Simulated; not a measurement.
# MoH+ (triplet): wave-function methods side by side, def2-TZVPP

Aim: climb from Hartree-Fock through coupled cluster and multireference methods for MoH+ (triplet) at one geometry and basis, and see what each rung misses.

The runs use an electronic-structure code, Gaussian basis; def2-TZVPP, core rule «outside noble gas», up to 4 orbitals frozen.

The runs, in order: UHF; CCSD(T) on ROHF; CCSD(T) on UHF; CCSDT(Q) on ROHF; CCSDT(Q) on UHF; CASSCF and MRCISD+Q, 6 electrons in 7 orbitals; CASSCF and NEVPT2, 6 electrons in 7 orbitals.

12 further runs of the same task are left out: 2 for a known fault of the program, 6 that didn't finish, 4 set aside as unsound or not needed. Runs told in other sessions of the task aren't counted.

### Step 1. The system

The geometry is a PBE0/def2-TZVP stationary point (not a proven minimum) of the parent state, kept for this charge and spin. No spin-orbit coupling is included. Elements past krypton take def2 core potentials.

2 atoms, charge 1, spin multiplicity 3.

Atoms are counted from 1 here; the program's logs count them from 0.

Bond lengths: Mo1–H2 1.666 Å.

In the tables R marks a restricted open-shell determinant and U an unrestricted one; 'valence' is the active space of 6 electrons in 7 orbitals; energies count from the table's Hartree-Fock row.

### Step 2. UHF

in.yaml

```yaml
crystal:
  periodic: [false, false, false]
  atoms:
    - {symbol: Mo, position_ang: [0.000000, 0.000000, 0.000000]}
    - {symbol: H, position_ang: [0.000000, 0.000000, 1.666200]}
basis:
  gaussian: {orbitals: def2-TZVPP}
total_charge: 1
magnetization: {spin_polarized: true, initial_magnetization: 2}
hamiltonian: {xc: hf}
output: {orbitals: {seedname: orbitals}}
```

Launch:

```console
$ dft run in.yaml --threads 1 --pin off --events-out ev --progress --plain --max-ram 2393MiB
```

Output:

```text
Functional definition: HF
  name "HF"
  cite "Fock, Z. Phys. 61, 126 (1930) doi:10.1007/BF01340294"
  parent pbe
  exchange = exact_x
  correlation = 0
508 factors; their error is unknown
mean field evaluation 1: about -1840.1122 eV, gradient 1.8e1 eV
mean field evaluation 2: about -1841.2642 eV, gradient 5.4e0 eV
mean field evaluation 4: about -1841.5392 eV, gradient 1.5e0 eV
mean field evaluation 8: about -1841.3640 eV, gradient 5.9e-1 eV
mean field evaluation 16: about -1843.8145 eV, gradient 8.8e-1 eV
mean field evaluation 32: about -1845.0419 eV, gradient 1.6e-4 eV
mean field evaluation 64: about -1844.8721 eV, gradient 5.5e0 eV
mean field evaluation 96: about -1844.1278 eV, gradient 2.7e-1 eV
mean field evaluation 128: about -1844.6985 eV, gradient 1.4e-1 eV
mean field evaluation 160: about -1844.0531 eV, gradient 7.0e-1 eV
mean field evaluation 192: about -1844.3821 eV, gradient 3.7e-1 eV
mean field evaluation 224: about -1843.7040 eV, gradient 2.6e-1 eV
mean field evaluation 256: about -1843.4526 eV, gradient 6.2e-1 eV
mean field evaluation 288: about -1841.6244 eV, gradient 1.6e0 eV
mean field evaluation 320: about -1841.6905 eV, gradient 3.9e-5 eV
mean field evaluation 352: about -1844.0042 eV, gradient 1.2e0 eV
mean field -1845.04192625 eV, -67.8040401752 hartree, gradient 5.3e-6 eV, S^2 3.026100; 9 other end points of the search recorded, 0 dependent functions left out
reference -1845.04192625 eV, -67.8040401752 hartree; 8, 6 occupied and 62, 64 virtual orbitals, 508 factors
Total energy: -1845.04192625 eV, -67.8040401752 hartree
```

Run time: 2.4 s. Hardware: 1 thread of Arm Neoverse V2, shared host.

From the report: ⟨S²⟩ of the determinant 3.026 (pure triplet: 2.00). The determinant of HF (⟨S²⟩ 3.03) is far from a pure spin state, so its energy mixes those of several spin states; that is harmless only where they are near-degenerate.

### Step 3. CCSD(T) on ROHF

in.yaml, as its differences from that of step 2:

```diff
@@ -8,4 +8,3 @@
 total_charge: 1
-magnetization: {spin_polarized: true, initial_magnetization: 2}
-hamiltonian: {xc: hf}
-output: {orbitals: {seedname: orbitals}}
+magnetization: {spin_polarized: false, initial_magnetization: 2}
+correlation: {method: ccsd_t, electrons: outside_noble_gas}
```

Launched as before.

Output (excerpt; [...] marks lines left out):

```text
Functional definition: HF
  name "HF"
  cite "Fock, Z. Phys. 61, 126 (1930) doi:10.1007/BF01340294"
  parent pbe
[...]
450 factors; integrals over basis functions are off by at most 1.2e-3 eV
[...]
mean field -1844.00138068 eV, -67.7658008308 hartree, gradient 6.1e-7 eV, S^2 2.000000; 39 other end points of the search recorded, 0 dependent functions left out
[...]
determinant -1844.00138068 eV, -67.7658008308 hartree, with singles and doubles -1847.49630573 eV, -67.8942369575 hartree
determinant -1843.65826898 eV, -67.7531917087 hartree, with singles and doubles -1847.19511292 eV, -67.8831683259 hartree
determinant -1843.64381750 eV, -67.7526606264 hartree, with singles and doubles -1847.18900848 eV, -67.8829439918 hartree
determinant -1843.59412904 eV, -67.7508346093 hartree, with singles and doubles -1847.17477266 eV, -67.8824208353 hartree
[...]
determinant -1843.39284277 eV, -67.7434374753 hartree, with singles and doubles -1846.95247293 eV, -67.8742514710 hartree
determinant -1843.36674266 eV, -67.7424783138 hartree, with singles and doubles -1846.97600573 eV, -67.8751162853 hartree
determinant -1843.33840704 eV, -67.7414369990 hartree, with singles and doubles -1846.95571058 eV, -67.8743704524 hartree
unrestricted determinant -1845.04211477 eV, -67.8040471035 hartree, S^2 3.0261
4 core orbitals not correlated: weight in the atoms' cores, before any rotation towards them, 0.999 or more for the frozen orbitals, at most 0.000 for the correlated occupied ones
reference -1844.00138068 eV, -67.7658008308 hartree; 4, 2 occupied and 62, 64 virtual orbitals, 450 factors
second order -2.89862227 eV of doubles, -0.02002656 eV of singles
cycle   1  -3.43993755 eV  change    2.1e-6 eV  update   5.2e-6
[...]
cycle   3  -3.43993366 eV  change    2.5e-6 eV  update   3.1e-6
perturbative correction -0.15688750 eV, -0.0057655094 hartree
Total energy: -1847.59820184 eV, -67.8979815706 hartree
```

It took 56 s on 1 thread of Arm Neoverse V2, shared host; peak memory 0.3 GiB.

From the report: correlation -3.5968 eV; T1 0.038; largest double amplitude 0.08.

### Step 4. CCSD(T) on UHF

in.yaml, as its differences from that of step 3:

```diff
@@ -8,3 +8,3 @@
 total_charge: 1
-magnetization: {spin_polarized: false, initial_magnetization: 2}
+magnetization: {spin_polarized: true, initial_magnetization: 2}
 correlation: {method: ccsd_t, electrons: outside_noble_gas}
```

The command is unchanged.

Output (excerpt; [...] marks lines left out):

```text
Functional definition: HF
  name "HF"
  cite "Fock, Z. Phys. 61, 126 (1930) doi:10.1007/BF01340294"
  parent pbe
[...]
450 factors; integrals over basis functions are off by at most 1.2e-3 eV
[...]
mean field -1845.04211477 eV, -67.8040471035 hartree, gradient 2.1e-6 eV, S^2 3.026100; 44 other end points of the search recorded, 0 dependent functions left out
determinant -1845.04211477 eV, -67.8040471035 hartree, with singles and doubles -1848.52729650 eV, -67.9321251694 hartree
determinant -1844.70638126 eV, -67.7917091245 hartree, with singles and doubles -1848.42122809 eV, -67.9282272273 hartree
determinant -1844.17651726 eV, -67.7722369816 hartree, with singles and doubles -1847.59974777 eV, -67.8980383825 hartree
determinant -1844.16727297 eV, -67.7718972602 hartree, with singles and doubles -1847.56280820 eV, -67.8966808782 hartree
[...]
determinant -1841.69074438 eV, -67.6808865130 hartree, with singles and doubles -1845.62998149 eV, -67.8256508070 hartree
determinant -1845.04211477 eV, -67.8040471035 hartree, with singles and doubles -1848.62805575 eV, -67.9358280039 hartree
determinant -1844.70638126 eV, -67.7917091245 hartree, with singles and doubles -1848.51961886 eV, -67.9318430215 hartree
4 core orbitals not correlated: weight in the atoms' cores, before any rotation towards them, 0.999 or more for the frozen orbitals, at most 0.000 for the correlated occupied ones
reference -1844.70638126 eV, -67.7917091245 hartree; 4, 2 occupied and 62, 64 virtual orbitals, 450 factors
second order -2.77362224 eV of doubles, -0.00000000 eV of singles
cycle   1  -3.81323587 eV  change    1.7e-6 eV  update   3.3e-6
[...]
cycle   5  -3.81322819 eV  change    1.2e-6 eV  update   7.6e-7
perturbative correction -0.55364350 eV, -0.0203460233 hartree
WARN: the results are in doubt because among natural orbitals the method converges to other amplitudes
Total energy: -1849.07325295 eV, -67.9521886992 hartree
In doubt: among natural orbitals the method converges to other amplitudes
```

It took 23 s on 1 thread of Arm Neoverse V2, shared host.

From the report: ⟨S²⟩ of the determinant 3.063 (pure triplet: 2.00); correlation -4.3669 eV; T1 0.035; largest double amplitude 0.34. The determinant of CCSD(T) (⟨S²⟩ 3.06) is far from a pure spin state, so its energy mixes those of several spin states; high orders of coupled cluster remove much of that, low ones don't. The program marks this result as in doubt; its last lines say why.

### Step 5. CCSDT(Q) on ROHF

in.yaml, as its differences from that of step 4:

```diff
@@ -8,3 +8,3 @@
 total_charge: 1
-magnetization: {spin_polarized: true, initial_magnetization: 2}
-correlation: {method: ccsd_t, electrons: outside_noble_gas}
+magnetization: {spin_polarized: false, initial_magnetization: 2}
+correlation: {method: ccsdt_q, electrons: outside_noble_gas}
```

The command is unchanged.

Output (excerpt; [...] marks lines left out):

```text
Functional definition: HF
  name "HF"
  cite "Fock, Z. Phys. 61, 126 (1930) doi:10.1007/BF01340294"
  parent pbe
[...]
827 factors; integrals over basis functions are off by at most 2.3e-7 eV
[...]
mean field -1844.00138368 eV, -67.7658009413 hartree, gradient 6.4e-10 eV, S^2 2.000000; 38 other end points of the search recorded, 0 dependent functions left out
[...]
determinant -1844.00138368 eV, -67.7658009413 hartree, with singles and doubles -1847.49550990 eV, -67.8942077114 hartree
determinant -1843.65827194 eV, -67.7531918174 hartree, with singles and doubles -1847.19247925 eV, -67.8830715406 hartree
determinant -1843.64382106 eV, -67.7526607575 hartree, with singles and doubles -1847.18768035 eV, -67.8828951839 hartree
determinant -1843.59413191 eV, -67.7508347149 hartree, with singles and doubles -1847.17206235 eV, -67.8823212333 hartree
[...]
determinant -1843.59413191 eV, -67.7508347149 hartree, with singles and doubles -1847.13281589 eV, -67.8808789524 hartree
determinant -1843.39284628 eV, -67.7434376041 hartree, with singles and doubles -1846.95248177 eV, -67.8742517955 hartree
determinant -1843.36674584 eV, -67.7424784308 hartree, with singles and doubles -1846.97601078 eV, -67.8751164708 hartree
unrestricted determinant -1845.04211809 eV, -67.8040472253 hartree, S^2 3.0261
4 core orbitals not correlated: weight in the atoms' cores, before any rotation towards them, 0.999 or more for the frozen orbitals, at most 0.000 for the correlated occupied ones
reference -1844.00138368 eV, -67.7658009413 hartree; 4, 2 occupied and 62, 64 virtual orbitals, 827 factors
second order -2.89863574 eV of doubles, -0.02002664 eV of singles
cycle   1  -3.18462033 eV  change   -2.7e-1 eV  update   7.0e-2
[...]
cycle  44  -3.68484734 eV  change   -3.3e-7 eV  update   7.4e-7
perturbative correction -0.01947922 eV, -0.0007158481 hartree
Total energy: -1847.70571024 eV, -67.9019324314 hartree
```

Run time: 1.9 min. Hardware: 1 thread of Arm Neoverse V2, shared host; peak memory 0.62 GiB.

From the report: correlation -3.7043 eV; T1 0.037; largest double amplitude 0.20.

### Step 6. CCSDT(Q) on UHF

in.yaml, as its differences from that of step 5:

```diff
@@ -8,3 +8,3 @@
 total_charge: 1
-magnetization: {spin_polarized: false, initial_magnetization: 2}
+magnetization: {spin_polarized: true, initial_magnetization: 2}
 correlation: {method: ccsdt_q, electrons: outside_noble_gas}
```

Launched as before.

Output (excerpt; [...] marks lines left out):

```text
Functional definition: HF
  name "HF"
  cite "Fock, Z. Phys. 61, 126 (1930) doi:10.1007/BF01340294"
  parent pbe
[...]
827 factors; integrals over basis functions are off by at most 2.3e-7 eV
[...]
mean field -1845.04211809 eV, -67.8040472253 hartree, gradient 1.6e-7 eV, S^2 3.026100; 37 other end points of the search recorded, 0 dependent functions left out
determinant -1845.04211809 eV, -67.8040472253 hartree, with singles and doubles -1848.52598546 eV, -67.9320769898 hartree
determinant -1844.70638399 eV, -67.7917092248 hartree, with singles and doubles -1848.41780336 eV, -67.9281013707 hartree
determinant -1844.17652055 eV, -67.7722371025 hartree, with singles and doubles -1847.59831591 eV, -67.8979857627 hartree
determinant -1844.16727745 eV, -67.7718974248 hartree, with singles and doubles -1847.56379305 eV, -67.8967170710 hartree
determinant -1844.13167631 eV, -67.7705891069 hartree, with singles and doubles -1847.54002018 eV, -67.8958434339 hartree
[...]
determinant -1845.04211809 eV, -67.8040472253 hartree, with singles and doubles -1848.62805180 eV, -67.9358278586 hartree
determinant -1844.70638399 eV, -67.7917092248 hartree, with singles and doubles -1848.51961894 eV, -67.9318430243 hartree
4 core orbitals not correlated: weight in the atoms' cores, before any rotation towards them, 0.999 or more for the frozen orbitals, at most 0.000 for the correlated occupied ones
reference -1844.70638399 eV, -67.7917092248 hartree; 4, 2 occupied and 62, 64 virtual orbitals, 827 factors
second order -2.77363079 eV of doubles, -0.00000000 eV of singles
cycle   1  -3.05982070 eV  change   -2.9e-1 eV  update   7.2e-2
[...]
cycle   5  -4.50844746 eV  change   -1.1e-7 eV  update   5.5e-8
perturbative correction -0.04673391 eV, -0.0017174396 hartree
WARN: in the space of 9 natural orbitals, full CI finds another state of this spin 0.310 eV below this run's state, or below the method's energy where it doesn't find this run's state
WARN: the results are in doubt because among natural orbitals full CI differs from the method by +2.387 eV
Total energy: -1849.26156536 eV, -67.9591090525 hartree
In doubt: among natural orbitals full CI differs from the method by +2.387 eV
```

Run time: 2.2 min. Hardware: 1 thread of Arm Neoverse V2, shared host; peak memory 0.59 GiB.

From the report: ⟨S²⟩ of the determinant 3.063 (pure triplet: 2.00); correlation -4.5552 eV; T1 0.039; largest double amplitude 0.64. The determinant of CCSDT(Q) (⟨S²⟩ 3.06) is far from a pure spin state, so its energy mixes those of several spin states; high orders of coupled cluster remove much of that, low ones don't. The program marks this result as in doubt; its last lines say why.

### Step 7. CASSCF and MRCISD+Q, 6 electrons in 7 orbitals

in.yaml

```yaml
crystal:
  periodic: [false, false, false]
  atoms:
    - {symbol: Mo, position_ang: [0.000000, 0.000000, 0.000000]}
    - {symbol: H, position_ang: [0.000000, 0.000000, 1.666200]}
basis:
  gaussian: {orbitals: def2-TZVPP}
total_charge: 1
magnetization: {spin_polarized: false, initial_magnetization: 2}
correlation: {method: fic_mrcisd_q, electrons: outside_noble_gas, active_space: {window: {electrons: 6, orbitals: 7}, shells: [{species: H, l: s, shell: 1}, {species: Mo, l: s, shell: 5}, {species: Mo, l: d, shell: 4}]}}
```

Same command.

Output (excerpt; [...] marks lines left out):

```text
Functional definition: HF
  name "HF"
  cite "Fock, Z. Phys. 61, 126 (1930) doi:10.1007/BF01340294"
  parent pbe
[...]
827 factors; integrals over basis functions are off by at most 2.3e-7 eV
[...]
mean field -1844.00138368 eV, -67.7658009413 hartree, gradient 9.6e-7 eV, S^2 2.000000; 29 other end points of the search recorded, 0 dependent functions left out
reference -1844.00138368 eV, -67.7658009413 hartree; 8, 6 occupied and 62, 64 virtual orbitals, 827 factors
state -1845.03712053 eV, -67.8038635684 hartree
contracted CI cycle   1: correlation 0.00000000 eV, 0.0000000000 hartree, residual 1.48e1 eV
contracted CI cycle   2: correlation -2.45651829 eV, -0.0902753820 hartree, residual 2.24e0 eV
contracted CI cycle   3: correlation -2.52022378 eV, -0.0926165157 hartree, residual 5.57e-1 eV
contracted CI cycle   4: correlation -2.52531235 eV, -0.0928035171 hartree, residual 1.73e-1 eV
contracted CI cycle   5: correlation -2.52577430 eV, -0.0928204936 hartree, residual 5.32e-2 eV
contracted CI cycle   6: correlation -2.52582408 eV, -0.0928223228 hartree, residual 1.83e-2 eV
contracted CI cycle   7: correlation -2.52582869 eV, -0.0928224923 hartree, residual 5.04e-3 eV
contracted CI cycle   8: correlation -2.52582905 eV, -0.0928225055 hartree, residual 1.37e-3 eV
contracted CI cycle   9: correlation -2.52582908 eV, -0.0928225065 hartree, residual 4.50e-4 eV
state -1845.03712053 eV, -67.8038635684 hartree; corrected -1847.66541178 eV, -67.9004514903 hartree
Total energy: -1847.66541178 eV, -67.9004514903 hartree
Checks for a lower state left out: starts, orbital_swaps
```

It took 8 s on 1 thread of Arm Neoverse V2, shared host.

From the report: 300 determinants; active occupations 1.94, 1.80, 1.00, 1.00, 0.12, 0.09, 0.04.

### Step 8. CASSCF and NEVPT2, 6 electrons in 7 orbitals

in.yaml

```yaml
crystal:
  periodic: [false, false, false]
  atoms:
    - {symbol: Mo, position_ang: [0.000000, 0.000000, 0.000000]}
    - {symbol: H, position_ang: [0.000000, 0.000000, 1.666200]}
basis:
  gaussian: {orbitals: def2-TZVPP}
total_charge: 1
magnetization: {spin_polarized: false, initial_magnetization: 2}
correlation: {method: sc_nevpt2, electrons: outside_noble_gas, active_space: {window: {electrons: 6, orbitals: 7}, shells: [{species: H, l: s, shell: 1}, {species: Mo, l: s, shell: 5}, {species: Mo, l: d, shell: 4}]}}
```

Launched as before.

Output (excerpt; [...] marks lines left out):

```text
Functional definition: HF
  name "HF"
  cite "Fock, Z. Phys. 61, 126 (1930) doi:10.1007/BF01340294"
  parent pbe
[...]
827 factors; integrals over basis functions are off by at most 2.3e-7 eV
[...]
mean field -1844.00138368 eV, -67.7658009413 hartree, gradient 9.6e-7 eV, S^2 2.000000; 29 other end points of the search recorded, 0 dependent functions left out
reference -1844.00138368 eV, -67.7658009413 hartree; 8, 6 occupied and 62, 64 virtual orbitals, 827 factors
state -1845.03712053 eV, -67.8038635684 hartree
state -1845.03712053 eV, -67.8038635684 hartree; corrected -1847.08448598 eV, -67.8791028610 hartree
Total energy: -1847.08448598 eV, -67.8791028610 hartree
Checks for a lower state left out: starts, orbital_swaps
```

Wall time 7 s (1 thread of Arm Neoverse V2, shared host).

From the report: 300 determinants; active occupations 1.94, 1.80, 1.00, 1.00, 0.12, 0.09, 0.04.

### Step 9. Natural occupations

Natural occupations of the CASSCF valence state about the gap (report; correlated orbitals 1 to 7): 1.943, 1.804, 1.000, 1.000, 0.124, 0.085, 0.044. The count of effectively unpaired electrons, Σ n²(2 − n)², is 2.23; a single determinant of this spin has 2.

### Step 10. Misses and costs

No level here is safe as a reference; RCCSDT(Q) serves as a yardstick only. Rows without a time are mean-field rows or come out of runs for another level: lower rungs of the coupled-cluster runs, CASSCF and MRCISD of the multireference runs, or the Hartree-Fock search.

Differences are taken before rounding.

```tsv
method	energy from the lowest ROHF (meV)	from RCCSDT(Q) (meV)	time
ROHF	0.0	+3704.3	
RMP2	-2918.6	+785.7	
UMP2	-3478.6	+225.7	
RCCSD	-3439.9	+264.4	
UCCSD	-4518.2	-813.9	
RCCSD(T)	-3596.8	+107.5	56 s
UCCSD(T)	-5071.9	-1367.5	23 s
RCCSDT	-3684.9	+19.5	
UCCSDT	-5213.5	-1509.1	
RCCSDT(Q)	-3704.3	0	1.9 min
UCCSDT(Q)	-5260.2	-1555.9	2.2 min
CASSCF valence	-1035.7	+2668.6	
NEVPT2 valence	-3083.1	+621.2	7 s
MRCISD valence	-3561.6	+142.8	
MRCISD+Q valence	-3664.0	+40.3	8 s
```

Among the levels timed on like hardware and quicker than the yardstick, those that no quicker one beats, quickest first: NEVPT2 valence (7 s, +621.2 meV); MRCISD+Q valence (8 s, +40.3 meV).

Left out of the table: UHF (another determinant or state than the rows shown).

The program flags UCCSD(T), UCCSDT(Q) as in doubt (see the logs), so read those rows with care; the flags are large difference, lower state, other amplitudes.

### Step 11. What came out

| quantity | value |
| --- | --- |
| RCCSDT(Q) from the ROHF energy | -3.7043 eV |
| RMP2 from RCCSDT(Q) | +785.7 meV |
| UMP2 from RCCSDT(Q) | +225.7 meV |
| RCCSD from RCCSDT(Q) | +264.4 meV |
| RCCSD(T) from RCCSDT(Q) | +107.5 meV |
| UCCSD(T) from RCCSDT(Q) | -1367.5 meV |
| UCCSDT(Q) from RCCSDT(Q) | -1555.9 meV |
| NEVPT2 valence from RCCSDT(Q) | +621.2 meV |
| MRCISD+Q valence from RCCSDT(Q) | +40.3 meV |
| T1 diagnostic | 0.038 |
| effectively unpaired electrons | 2.23 |

**Reading.** RCCSD(T) misses by +107.5 meV, 2.9 % of the correlation energy. CCSD(T) misses by +107.5 meV on the restricted determinant and by -1367.5 meV on the unrestricted one; the two need not hold the same state or core. The occupations show static correlation (2.23 effectively unpaired electrons where one determinant has 2). Coupled cluster took another determinant than the lowest Hartree-Fock one. Warnings: spin contamination; coupled cluster took another determinant than the lowest.

The restricted and unrestricted ladders end 1.56 eV apart at CCSDT(Q), which points to two states or an unsound top rung; rows of one don't measure the error of the other.
